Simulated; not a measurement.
**PdPtCl4: from a guess to a relaxed structure**

The task: take a trial cell of PdPtCl4 to zero force and stress.

Program: an electronic-structure code. Level of theory: DFT PBE, scalar-relativistic, plane waves, PAW. These are calculated values, not measurements.

1 further run of the same task is left out (it didn't finish).

**1. The starting structure**

Symmetry: F-43m, No. 216, cubic system. The conventional cell has a = 8.096 Å, b = 8.096 Å, c = 8.096 Å, α = 90.00°, β = 90.00°, γ = 90.00°. Pd (site symmetry -43m) has 12 Cl at 3.35 Å and 4 Pt at 3.51 Å as nearest neighbours. Pt (site symmetry -43m) has 12 Cl at 3.36 Å and 4 Pd at 3.51 Å as nearest neighbours. Cl (site symmetry 3m) has 6 Cl at 2.84 to 2.89 Å and 3 Pd at 3.35 Å and 3 Pt at 3.36 Å as nearest neighbours.

Coordinates:

```cif
data_structure
_symmetry_space_group_name_H-M 'P 1'
_symmetry_Int_Tables_number 1
_cell_length_a 5.7246
_cell_length_b 5.7246
_cell_length_c 5.7246
_cell_angle_alpha 60.000
_cell_angle_beta 60.000
_cell_angle_gamma 60.000
_cell_volume 132.65
loop_
_atom_site_label
_atom_site_type_symbol
_atom_site_fract_x
_atom_site_fract_y
_atom_site_fract_z
_atom_site_occupancy
Pd1 Pd 0.75000 0.75000 0.75000 1
Pt1 Pt 0.00000 0.00000 0.00000 1
Cl1 Cl 0.87153 0.37616 0.37616 1
Cl2 Cl 0.37616 0.37616 0.37616 1
Cl3 Cl 0.37616 0.87153 0.37616 1
Cl4 Cl 0.37616 0.37616 0.87153 1
```

Recipe of the guess: species swapped into a database cell of TbCu4Ag (F-43m, No. 216), with Pt on the Tb sites, Cl on the Cu sites and Pd on the Ag sites. Its size is a rough estimate.

**2. The guess as it stands, on a coarse mesh**

File input.yaml:

```yaml
crystal:
  lattice:
    - [0.0, 4.04789549, 4.04789549]
    - [4.04789549, 0.0, 4.04789549]
    - [4.04789549, 4.04789549, 0.0]
  atoms:
    - { symbol: Pd, position: [0.75, 0.75, 0.75] }
    - { symbol: Pt, position: [0.0, 0.0, 0.0] }
    - { symbol: Cl, position: [0.87153172, 0.37615609, 0.37615609] }
    - { symbol: Cl, position: [0.37615609, 0.37615609, 0.37615609] }
    - { symbol: Cl, position: [0.37615609, 0.87153172, 0.37615609] }
    - { symbol: Cl, position: [0.37615609, 0.37615609, 0.87153172] }
basis:
  ecutwfc: 420
kpoints:
  mp_grid: { grid: [4, 4, 4] }
hamiltonian:
  xc: pbe
scf:
  occupations: { method: gaussian, width: 0.1 }
  lower_state_search: "off"
output:
  forces: true
  stress: true
  eigenvalues: true
```

Run with:

```console
> dft run input.yaml --threads 1 --pin off --max-ram 2048MiB --backend cpu --events-out ev --progress --plain --runs-dir out
```

Log, shortened:

```text
[...]
SCF converged after 7 iterations
Free energy (F): -23806.526547 eV
[...]
E sigma→0 (E₀):  -23806.479654 eV
Entropy (-TS):   -0.093785 eV (-15.631 meV/atom)
Fermi energy:    6.494494 eV
[...]
--- Forces (eV/Å), atoms counted from 1 ---
  atom   1  Pd     0.00000000    -0.00000000     0.00000000
  atom   2  Pt    -0.00000000     0.00000000     0.00000000
  atom   3  Cl    -0.13057910     0.13057910     0.13057910
  atom   4  Cl    -0.13057910    -0.13057910    -0.13057910
  atom   5  Cl     0.13057910    -0.13057910     0.13057910
  atom   6  Cl     0.13057910     0.13057910    -0.13057910
[...]
--- Stress (GPa, compression-positive) ---
       -2.046811       0.000000       0.000000
        0.000000      -2.046811      -0.000000
       -0.000000      -0.000000      -2.046811
  P = ⅓ Tr σ = -2.0468 GPa (-20.468 kbar)
--- Band table (eV; the first three rows and the last of 8) ---
[...]
```

Wall time 3.5 s (1 thread of Arm Neoverse V1, shared host); peak memory 0.35 GiB.

The probe gives pressure -2.0 GPa, largest force 0.23 eV/Å, gap on this mesh none (metal). The relaxation goes to the converged mesh at once.

**3. Spin check on a coarse mesh**

Edit input.yaml of step 2 so:

```diff
@@ -6,4 +6,4 @@
   atoms:
-    - { symbol: Pd, position: [0.75, 0.75, 0.75] }
-    - { symbol: Pt, position: [0.0, 0.0, 0.0] }
+    - { symbol: Pd, position: [0.75, 0.75, 0.75], spin: 1.0 }
+    - { symbol: Pt, position: [0.0, 0.0, 0.0], spin: 1.0 }
     - { symbol: Cl, position: [0.87153172, 0.37615609, 0.37615609] }
@@ -25 +25,4 @@
   eigenvalues: true
+  populations: true
+magnetization:
+  spin_polarized: true
```

Run with:

```console
> dft run input.yaml --threads 1 --pin off --max-ram 2048MiB --backend cpu --events-out ev --progress --plain --runs-dir out
```

Log, shortened:

```text
[...]
SCF converged after 20 iterations
Magnetization: 1.1520 μB (32.5760 up, 31.4240 down)
Absolute magnetization: 1.2451 μB (∫|ρ↑−ρ↓|, with the PAW one-centre terms)
Spin contamination: 0.0430 ħ² per cell (⟨S²⟩ above its minimum at these occupations)
Per-site moments (μB) at R_I (Å): [(0.430921358889886, 1.3833408754720664), (0.638867399198466, 1.3856689911977524), (0.019512499221643987, 1.1697764653831062), (0.019512499221643994, 1.1697764653831062), (0.019512499221643765, 1.1697764653831062), (0.01951249922164367, 1.1697764653831062)]
Free energy (F): -23806.565089 eV
[...]
E sigma→0 (E₀):  -23806.529261 eV
Entropy (-TS):   -0.071655 eV (-11.942 meV/atom)
Fermi energy:    6.553776 eV
[...]
--- Forces (eV/Å), atoms counted from 1 ---
  atom   1  Pd     0.00000000    -0.00000000     0.00000000
  atom   2  Pt    -0.00000000     0.00000000     0.00000000
  atom   3  Cl    -0.13468534     0.13468534     0.13468534
  atom   4  Cl    -0.13468534    -0.13468534    -0.13468534
  atom   5  Cl     0.13468534    -0.13468534     0.13468534
  atom   6  Cl     0.13468534     0.13468534    -0.13468534
[...]
--- Stress (GPa, compression-positive) ---
       -1.906459       0.000000       0.000000
        0.000000      -1.906459      -0.000000
        0.000000      -0.000000      -1.906459
  P = ⅓ Tr σ = -1.9065 GPa (-19.065 kbar)
--- Band table (eV; the first three rows and the last of 16) ---
[...]
--- Löwdin populations: 6 sites ---
  site symbol       q [e]    m [muB]
     0     Pd     17.2768     0.4188
     1     Pt     17.7314     0.6426
     2     Cl      7.1766     0.0238
     3     Cl      7.1766     0.0238
     4     Cl      7.1766     0.0238
     5     Cl      7.1766     0.0238
  spilling = 0.004457 (of n_electrons = 64.000000)
```

Run time: 15 s. Hardware: 1 thread of Arm Neoverse V1, shared host; peak memory 0.38 GiB.

Site by site:

| atom | moment in the atom's sphere (μB) | Löwdin electrons |
| --- | --- | --- |
| Pd1 | 0.43 | 17.28 |
| Pt2 | 0.64 | 17.73 |
| Cl3 | 0.02 | 7.18 |
| Cl4 | 0.02 | 7.18 |
| Cl5 | 0.02 | 7.18 |
| Cl6 | 0.02 | 7.18 |

The Löwdin counts miss 0.29 of the 64 electrons, which the atomic orbitals do not span, so they are no charges.

The same cell is solved with trial moments on Pd and Pt. The largest site moment that stays is 0.64 μB and the cell's total 1.15 μB. The workflow keeps spin only above 0.25 μB on a site, so spin is kept from here on.

**4. Relaxation on the finer mesh**

Edit input.yaml of step 3 so:

```diff
@@ -6,4 +6,4 @@
   atoms:
-    - { symbol: Pd, position: [0.75, 0.75, 0.75], spin: 1.0 }
-    - { symbol: Pt, position: [0.0, 0.0, 0.0], spin: 1.0 }
+    - { symbol: Pd, position: [0.75, 0.75, 0.75], spin: 0.47 }
+    - { symbol: Pt, position: [0.0, 0.0, 0.0], spin: 0.7 }
     - { symbol: Cl, position: [0.87153172, 0.37615609, 0.37615609] }
@@ -15,3 +15,3 @@
 kpoints:
-  mp_grid: { grid: [4, 4, 4] }
+  mp_grid: { grid: [8, 8, 8] }
 hamiltonian:
@@ -20,3 +20,2 @@
   occupations: { method: gaussian, width: 0.1 }
-  lower_state_search: "off"
 output:
@@ -28 +27,6 @@
   spin_polarized: true
+relax:
+  adjacent_minimum: "off"
+  f_tol: 0.01
+  max_steps: 80
+  cell: { stress_tol: 0.05 }
```

Run with:

```console
> dft run input.yaml --threads 1 --pin off --max-ram 2048MiB --backend cpu --events-out ev --progress --plain --runs-dir out
```

Log:

```text
Warning: RAYON_NUM_THREADS=1 ignored (pool sized by the plan → 1); use --threads N
Engine: dft, aarch64-unknown-linux-gnu
Pseudopotentials: kind: paw
Pseudopotential: Pd, paw, valence charge 18, recommended cutoff 420 eV (normal), Pd.paw
Pseudopotential: Pt, paw, valence charge 18, recommended cutoff 420 eV (normal), Pt.paw
Pseudopotential: Cl, paw, valence charge 7, recommended cutoff 420 eV (normal), Cl.paw
Functional definition: PBE
  parameter kappa = 0.804
  parameter beta = 0.06672455060314922
  exchange = pbe_x(kappa = kappa, mu = beta*pi^2/3)
  correlation = pbe_c(beta = beta)
Crystal: 6 atoms, lattice volume = 132.653 Å³
Basis set: ecut = 420 eV, 2637 PW (Γ), exchange–correlation on 80×80×80 points (8 copies of the dense FFT grid, shifted against one another)
Bands: 40, of which v1, the nominal top of the filled ones, is band 32 counted from 1 (31 counted from 0)
Symmetry: 24 space group operations
Space group: F-43m (ITA 216), of the structure as read, at distance tolerance 5.1e-5 Å
Magnetic group: BNS 216.74 (UNI 1576), of the structure as read, at distance tolerance 5.1e-5 Å
k-points: 29 of 512 (time reversal used)
Non-local potential: Pd, projectors of the file, l = 0: 2, l = 1: 2, l = 2: 2, l = 3: 1
Non-local potential: Pt, projectors of the file, l = 0: 3, l = 1: 2, l = 2: 2, l = 3: 1
Non-local potential: Cl, projectors of the file, l = 0: 2, l = 1: 2, l = 2: 2
PAW form: soft (Blöchl's): semilocal exchange-correlation on the pseudo side does not see the compensation charge
PAW one-centre angular grid: Pd, 590 points (default); XC on 64 Gauss nodes
PAW one-centre angular grid: Pt, 590 points (default); XC on 64 Gauss nodes
PAW one-centre angular grid: Cl, 110 points (default); XC on 64 Gauss nodes
Initial density: superposition of atomic densities (chi_scale 0.1, normalization cell, long waves kept (reshape's long-wave potential 0.03 eV rms))
Starting moments: Σ|m| = 1.17 μB on 2 of 6 sites
Initial wavefunctions: pseudopotential atomic-orbital guess
Functional: x = pbe(κ = 0.804, μ = 0.2195149727645171), c = pbe(β = 0.06672455060314922)
SCF iter   1: F=—  HF=-23807.224443 eV  |F-HF|=—  |Δ(HF+E_count)|=         —  Δρ=5.27e-2 (↑2.09e-2 ↓5.27e-2)  dr2=1.60e1  dr2_m=3.40e-1  M=1.598 μB ∫|m|=1.791 μB  β_m=0.30  ethr=3.10e-3  ⟨swp⟩=7.2  Hψ=8606  notcnv=0
Mixer restart at iter 1: flushing history
preconditioner: auto → Kerker (q_TF=auto, 2.416 Å⁻¹)  [metal: Δε(μ)=0.009 eV  Ē_g=7.723 eV  σ=0.100 eV  W_gap=0.05  n_scr=26 (ndim 8)  ℏωp=22.3 eV  f_vac=0.000  D(μ)=16.19/eV (n_scr^D=258)]
spin=Collinear: Kerker preconditioning applied to the charge; magnetization (m = ρ↑ − ρ↓) channel mixes plain (no charge-response kernel on spin).
SCF iter   2: F=—  HF=-23807.426563 eV  |F-HF|=—  |Δ(HF+E_count)|=   2.02e-1  Δρ=4.12e-2 (↑1.97e-2 ↓4.12e-2)  dr2=7.76e0  dr2_m=2.72e-1  M=0.368 μB ∫|m|=0.605 μB  β_m=0.25  ethr=3.10e-3  ⟨swp⟩=3.0  Hψ=5513  notcnv=0  defer=85
SCF iter   3: F=—  HF=-23806.782411 eV  |F-HF|=—  |Δ(HF+E_count)|=   6.44e-1  Δρ=2.36e-2 (↑1.24e-2 ↓2.36e-2)  dr2=2.72e0  dr2_m=1.20e-1  M=0.494 μB ∫|m|=0.741 μB  β_m=0.42  ethr=3.10e-3  ⟨swp⟩=2.0  Hψ=3020  notcnv=0  defer=108
SCF iter   4: F=—  HF=-23806.804223 eV  |F-HF|=—  |Δ(HF+E_count)|=   2.18e-2  Δρ=4.16e-2 (↑1.31e-2 ↓4.16e-2)  dr2=9.08e0  dr2_m=2.78e-1  M=1.440 μB ∫|m|=1.712 μB  β_m=0.61  ethr=3.10e-3  ⟨swp⟩=2.0  Hψ=2743  notcnv=0  defer=110  recentre
SCF iter   5: F=—  HF=-23806.555056 eV  |F-HF|=—  |Δ(HF+E_count)|=   2.49e-1  Δρ=6.53e-3 (↑2.63e-3 ↓6.53e-3)  dr2=1.76e-1  dr2_m=8.29e-3  M=0.668 μB ∫|m|=0.996 μB  β_m=0.81  ethr=3.10e-3  ⟨swp⟩=1.3  Hψ=2741  notcnv=0  defer=89
SCF iter   6: F=—  HF=-23806.564877 eV  |F-HF|=—  |Δ(HF+E_count)|=         —  Δρ=2.23e-3 (↑1.16e-3 ↓2.23e-3)  dr2=6.66e-3  dr2_m=2.92e-3  M=0.769 μB ∫|m|=1.193 μB  β_m=0.81  ethr=2.75e-4  ⟨swp⟩=1.9  Hψ=2481  notcnv=0  defer=90
Mixer restart at iter 6: flushing history
SCF iter   7: F=—  HF=-23806.565903 eV  |F-HF|=—  |Δ(HF+E_count)|=   1.03e-3  Δρ=8.27e-4 (↑7.96e-4 ↓8.27e-4)  dr2=2.75e-3  dr2_m=4.83e-4  M=0.738 μB ∫|m|=1.207 μB  β_m=0.90  ethr=1.04e-5  ⟨swp⟩=2.1  Hψ=2951  notcnv=0  defer=90
SCF iter   8: F=—  HF=-23806.566141 eV  |F-HF|=—  |Δ(HF+E_count)|=   2.38e-4  Δρ=6.32e-4 (↑3.40e-4 ↓6.32e-4)  dr2=5.36e-4  dr2_m=1.82e-4  M=0.732 μB ∫|m|=1.242 μB  β_m=0.94  ethr=4.30e-6  ⟨swp⟩=2.4  Hψ=3435  notcnv=0  defer=90
SCF iter   9: F=—  HF=-23806.566477 eV  |F-HF|=—  |Δ(HF+E_count)|=   3.35e-4  Δρ=2.97e-4 (↑2.93e-4 ↓2.97e-4)  dr2=8.16e-5  dr2_m=9.12e-5  M=0.717 μB ∫|m|=1.262 μB  β_m=0.97  ethr=8.37e-7  ⟨swp⟩=2.0  Hψ=4172  notcnv=0  defer=90
SCF iter  10: F=—  HF=-23806.566581 eV  |F-HF|=—  |Δ(HF+E_count)|=   1.04e-4  Δρ=2.89e-4 (↑1.39e-4 ↓2.89e-4)  dr2=1.02e-4  dr2_m=4.75e-5  M=0.711 μB ∫|m|=1.282 μB  β_m=0.98  ethr=1.27e-7  ⟨swp⟩=2.0  Hψ=3999  notcnv=0  defer=90
SCF iter  11: F=—  HF=-23806.566619 eV  |F-HF|=—  |Δ(HF+E_count)|=   3.78e-5  Δρ=2.20e-4 (↑8.24e-5 ↓2.20e-4)  dr2=1.23e-4  dr2_m=1.66e-5  M=0.698 μB ∫|m|=1.303 μB  β_m=0.99  ethr=1.27e-7  ⟨swp⟩=2.0  Hψ=4040  notcnv=0  defer=90
SCF iter  12: F=—  HF=-23806.566647 eV  |F-HF|=—  |Δ(HF+E_count)|=   2.78e-5  Δρ=9.69e-5 (↑5.28e-5 ↓9.69e-5)  dr2=2.00e-5  dr2_m=4.95e-6  M=0.695 μB ∫|m|=1.309 μB  β_m=1.00  ethr=1.27e-7  ⟨swp⟩=2.0  Hψ=2946  notcnv=0  defer=90
SCF iter  13: F=—  HF=-23806.566651 eV  |F-HF|=—  |Δ(HF+E_count)|=   4.43e-6  Δρ=2.16e-5 (↑1.79e-5 ↓2.16e-5)  dr2=6.28e-7  dr2_m=3.93e-7  M=0.691 μB ∫|m|=1.316 μB  β_m=1.00  ethr=3.12e-8  ⟨swp⟩=2.1  Hψ=3702  notcnv=0  defer=90
SCF iter  14: F=—  HF=-23806.566652 eV  |F-HF|=—  |Δ(HF+E_count)|=   9.62e-7  Δρ=1.27e-5 (↑5.17e-6 ↓1.27e-5)  dr2=5.96e-7  dr2_m=5.23e-8  M=0.689 μB ∫|m|=1.319 μB  β_m=1.00  ethr=9.81e-10  ⟨swp⟩=2.0  Hψ=3925  notcnv=0  defer=90
SCF iter  15: F=—  HF=-23806.566652 eV  |F-HF|=—  |Δ(HF+E_count)|=   6.80e-8  Δρ=2.07e-6 (↑2.07e-6 ↓1.34e-6)  dr2=5.36e-9  dr2_m=2.06e-9  M=0.689 μB ∫|m|=1.319 μB  β_m=0.97  ethr=9.32e-10  ⟨swp⟩=2.0  Hψ=2920  notcnv=0  defer=90
SCF iter  16: F=-23806.566652 eV  HF=-23806.566652 eV  |F-HF|=9.18e-9  |Δ(HF+E_count)|=   4.69e-9  Δρ=1.55e-6 (↑3.13e-7 ↓1.55e-6)  dr2=1.03e-8  dr2_m=6.34e-10  M=0.689 μB ∫|m|=1.320 μB  ethr=8.38e-12  ⟨swp⟩=7.1  Hψ=8388  notcnv=0
SCF 1 converged in 16 iterations: F = -23806.566652 eV  dr2 = 1.03e-8
relax step   1: F+E_penalty+E_count = -23806.56665211 eV  Δ(F+E_penalty+E_count) = +0.000e0 eV  max|allowed force component| = 1.330e-1 eV/Å  Δτ_max = 0.0000 Å  P = -2.040 GPa  Ω = 132.653 Å³  (16 SCF iters, dr2 threshold 1.00e-7 eV, accepted)
[... 21 lines left out ...]
relax step   2: F+E_penalty+E_count = -23806.62645600 eV  Δ(F+E_penalty+E_count) = -5.980e-2 eV  max|allowed force component| = 7.241e-2 eV/Å  Δτ_max = 0.0273 Å  P = -0.645 GPa  Ω = 126.580 Å³  energy of the carried Pulay correction = +5.979e-4 eV  (12 SCF iters, dr2 threshold 6.00e-7 eV, accepted)
[... 18 lines left out ...]
relax step   3: F+E_penalty+E_count = -23806.63281643 eV  Δ(F+E_penalty+E_count) = -6.360e-3 eV  max|allowed force component| = 2.850e-2 eV/Å  Δτ_max = 0.0122 Å  P = +0.234 GPa  Ω = 123.552 Å³  energy of the carried Pulay correction = +9.067e-4 eV  (10 SCF iters, dr2 threshold 6.00e-7 eV, accepted)
[... 18 lines left out ...]
relax step   4: F+E_penalty+E_count = -23806.63359434 eV  Δ(F+E_penalty+E_count) = -7.779e-4 eV  max|allowed force component| = 1.333e-3 eV/Å  Δτ_max = 0.0034 Å  P = -0.011 GPa  Ω = 124.342 Å³  energy of the carried Pulay correction = +8.255e-4 eV  (12 SCF iters, dr2 threshold 1.37e-7 eV, accepted)
[... 16 lines left out ...]
relax step   5: F+E_penalty+E_count = -23806.63256310 eV  Δ(F+E_penalty+E_count) = +1.031e-3 eV  max|allowed force component| = 1.337e-3 eV/Å  Δτ_max = 0.0000 Å  P = -0.004 GPa  Ω = 124.342 Å³  stress off target by 4.17e-3 GPa  SCF on the basis re-selected at this cell (its energy is not comparable with the rows above)  (11 SCF iters)
basis re-selected at this cell: Δ(F+E_penalty+E_count) = +1.031e-3 eV, ΔP = +0.007 GPa vs the last step (what re-selecting the basis moved, of the pressure what is left beyond the Pulay correction that the steps carried, after the strain that the cell walked since its last selection, with what the two solves' SCF thresholds leave and, on support functions, any second-order correction that the steps lacked; it is no measure of the basis error at this ecutwfc). This SCF's stress stands 4.17e-3 GPa from its target on what of the cell is left free (relax.cell.stress_tol is 5.00e-2 GPa) and its largest allowed force component is 1.34e-3 eV/Å (relax.f_tol is 1.00e-2 eV/Å): within both
SCF converged after 11 iterations
Magnetization: 0.6483 μB (32.3241 up, 31.6759 down)
Absolute magnetization: 1.0443 μB (∫|ρ↑−ρ↓|, with the PAW one-centre terms)
Spin contamination: 0.0910 ħ² per cell (⟨S²⟩ above its minimum at these occupations)
Per-site moments (μB) at R_I (Å): [(0.3046228806626556, 1.355113811861685), (0.49515983377518513, 1.3547817810089955), (-0.03552468964092255, 1.153945722628324), (-0.035524689640922466, 1.1539457226283243), (-0.035524689640922535, 1.153945722628324), (-0.03552468964092261, 1.1539457226283243)]
Free energy (F): -23806.632563 eV
Harris-Foulkes:  -23806.632563 eV  (|F-HF|=3.27e-11)
Internal energy: -23806.579403 eV  (E = F + TS)
E sigma→0 (E₀):  -23806.605983 eV
Entropy (-TS):   -0.053160 eV (-8.860 meV/atom)
Fermi energy:    7.532264 eV
--- Per-component energies (eV) ---
  E_band       = -664.373545
  E_kinetic    = 1788.442344
  E_local      = -5837.148982  (includes V_loc(G=0)·N_el)
  E_nonlocal   = 541.771307
  E_hartree    = 2218.176745
  E_xc         = -847.586281
  E_vxc        = -987.064561  (∫ρ·V_xc dr)
  E_paw        = -15842.725024  (= ΣΔE_a)
  E_vpaw       = -606.728009  (= ΣTr[D̂ρ^β])
  E_aug_tail   = 0.000780  (compensation charges beyond the density's cutoff)
  E_ewald      = -5827.510291
  E_smearing   = -0.053160  (= −TS)
  E_closure    = 0.000000  (closes the sum)
  Σ components = -23806.632563   (vs F -23806.632563, Δ=0.00e0)
--- Forces (eV/Å), atoms counted from 1 ---
  atom   1  Pd     0.00000000    -0.00000000     0.00000000
  atom   2  Pt    -0.00000000     0.00000000    -0.00000000
  atom   3  Cl     0.00133698    -0.00133698    -0.00133698
  atom   4  Cl     0.00133698     0.00133698     0.00133698
  atom   5  Cl    -0.00133698     0.00133698    -0.00133698
  atom   6  Cl    -0.00133698    -0.00133698     0.00133698
  max |Σ_I F_I| component: 7.81e-18 eV/Å
--- Stress (GPa, compression-positive) ---
       -0.004173       0.000000       0.000000
        0.000000      -0.004173      -0.000000
        0.000000      -0.000000      -0.004173
  P = ⅓ Tr σ = -0.0042 GPa (-0.042 kbar)
--- Band table (eV; the first three rows and the last of 58) ---
  k-point 0 ↑: bands = ["-88.8870", "-75.1617", "-43.2078", "-43.2078", "-43.2078", "-40.9455", "-40.9455", "-40.9455", "-8.8133", "-6.4574", "-6.4574", "-6.4574", "0.9109", "2.6866", "2.6866", "2.6866", "3.4528", "3.4528", "6.2984", "6.2984", "6.2984", "6.4085", "7.0016", "7.0016", "7.1525", "7.1525", "7.1525", "7.1816", "7.1816", "7.1816", "7.2565", "7.2565", "8.1057", "8.1057", "8.1057", "12.0674", "12.0674", "12.0674", "12.2695", "16.7711"]
[... 3 lines left out ...]
--- Relaxed structure (4 steps of the walk, 4 accepted, 1 SCFs on fresh bases) ---
  F+E_penalty+E_count = -23806.63256310 eV   max|allowed force component| = 1.337e-3 eV/Å   (the final SCF, on the basis selected at the relaxed cell)
  cell:  # Å, volume = 124.3416 Å³
    - [-1.834333931842412e-33, 3.961522752064997, 3.961522752064997]
    - [3.961522752064997, -4.2164203572211005e-33, 3.961522752064997]
    - [3.961522752064997, 3.961522752064997, -8.802255186827132e-33]
  atoms:
    - { symbol: Pd, position: [0.75, 0.75, 0.75] }
    - { symbol: Pt, position: [2.5380114320819637e-17, 2.5558676600925255e-17, 2.5772951337052002e-17] }
    - { symbol: Cl, position: [0.8755054172304337, 0.3748315275898555, 0.3748315275898554] }
    - { symbol: Cl, position: [0.3748315275898555, 0.3748315275898555, 0.3748315275898555] }
    - { symbol: Cl, position: [0.3748315275898554, 0.8755054172304336, 0.3748315275898555] }
    - { symbol: Cl, position: [0.3748315275898555, 0.3748315275898555, 0.8755054172304337] }
--- Löwdin populations: 6 sites ---
  site symbol       q [e]    m [muB]
     0     Pd     17.2941     0.2954
     1     Pt     17.7868     0.4993
     2     Cl      7.1514    -0.0351
     3     Cl      7.1514    -0.0351
     4     Cl      7.1514    -0.0351
     5     Cl      7.1514    -0.0351
  spilling = 0.004897 (of n_electrons = 64.000000)
```

Run time: 3.5 min. Hardware: 1 thread of Arm Neoverse V1, shared host; peak memory 0.58 GiB.

Relaxation path:

| step | energy from step 1 (eV/cell) | largest force component (eV/Å) | pressure (GPa) | volume (Å³) |
| --- | --- | --- | --- | --- |
| 1 | 0.0000 | 0.1330 | -2.04 | 132.65 |
| 2 | -0.0598 | 0.0724 | -0.64 | 126.58 |
| 3 | -0.0662 | 0.0285 | 0.23 | 123.55 |
| 4 | -0.0669 | 0.0013 | -0.01 | 124.34 |
| 5 | -0.0659 | 0.0013 | 0.00 | 124.34 |

Step 1 is the start. Step 5 repeats the geometry before it on a plane-wave basis chosen anew for that cell, so its energy need not be comparable with the rows above.

Lengths and angles in the start's conventional setting:

|  | before | after | change |
| --- | --- | --- | --- |
| a (Å) | 8.096 | 7.923 | -2.1 % |
| b (Å) | 8.096 | 7.923 | -2.1 % |
| c (Å) | 8.096 | 7.923 | -2.1 % |
| volume (Å³/atom) | 22.11 | 20.72 | -6.3 % |
| shortest distance (Å) | 2.836 | 2.797 | -1.4 % |
| space group (0.01 Å) | F-43m | F-43m | same |

Forces and stress were held to the start's 24 operations: a distortion of lower symmetry was not tested.

Per atom:

| atom | moment in the atom's sphere (μB) | Löwdin electrons |
| --- | --- | --- |
| Pd1 | 0.30 | 17.29 |
| Pt2 | 0.50 | 17.79 |
| Cl3 | -0.04 | 7.15 |
| Cl4 | -0.04 | 7.15 |
| Cl5 | -0.04 | 7.15 |
| Cl6 | -0.04 | 7.15 |

The Löwdin counts miss 0.31 of the 64 electrons, which the atomic orbitals do not span, so they are no charges.

[end of part 1 of 2]
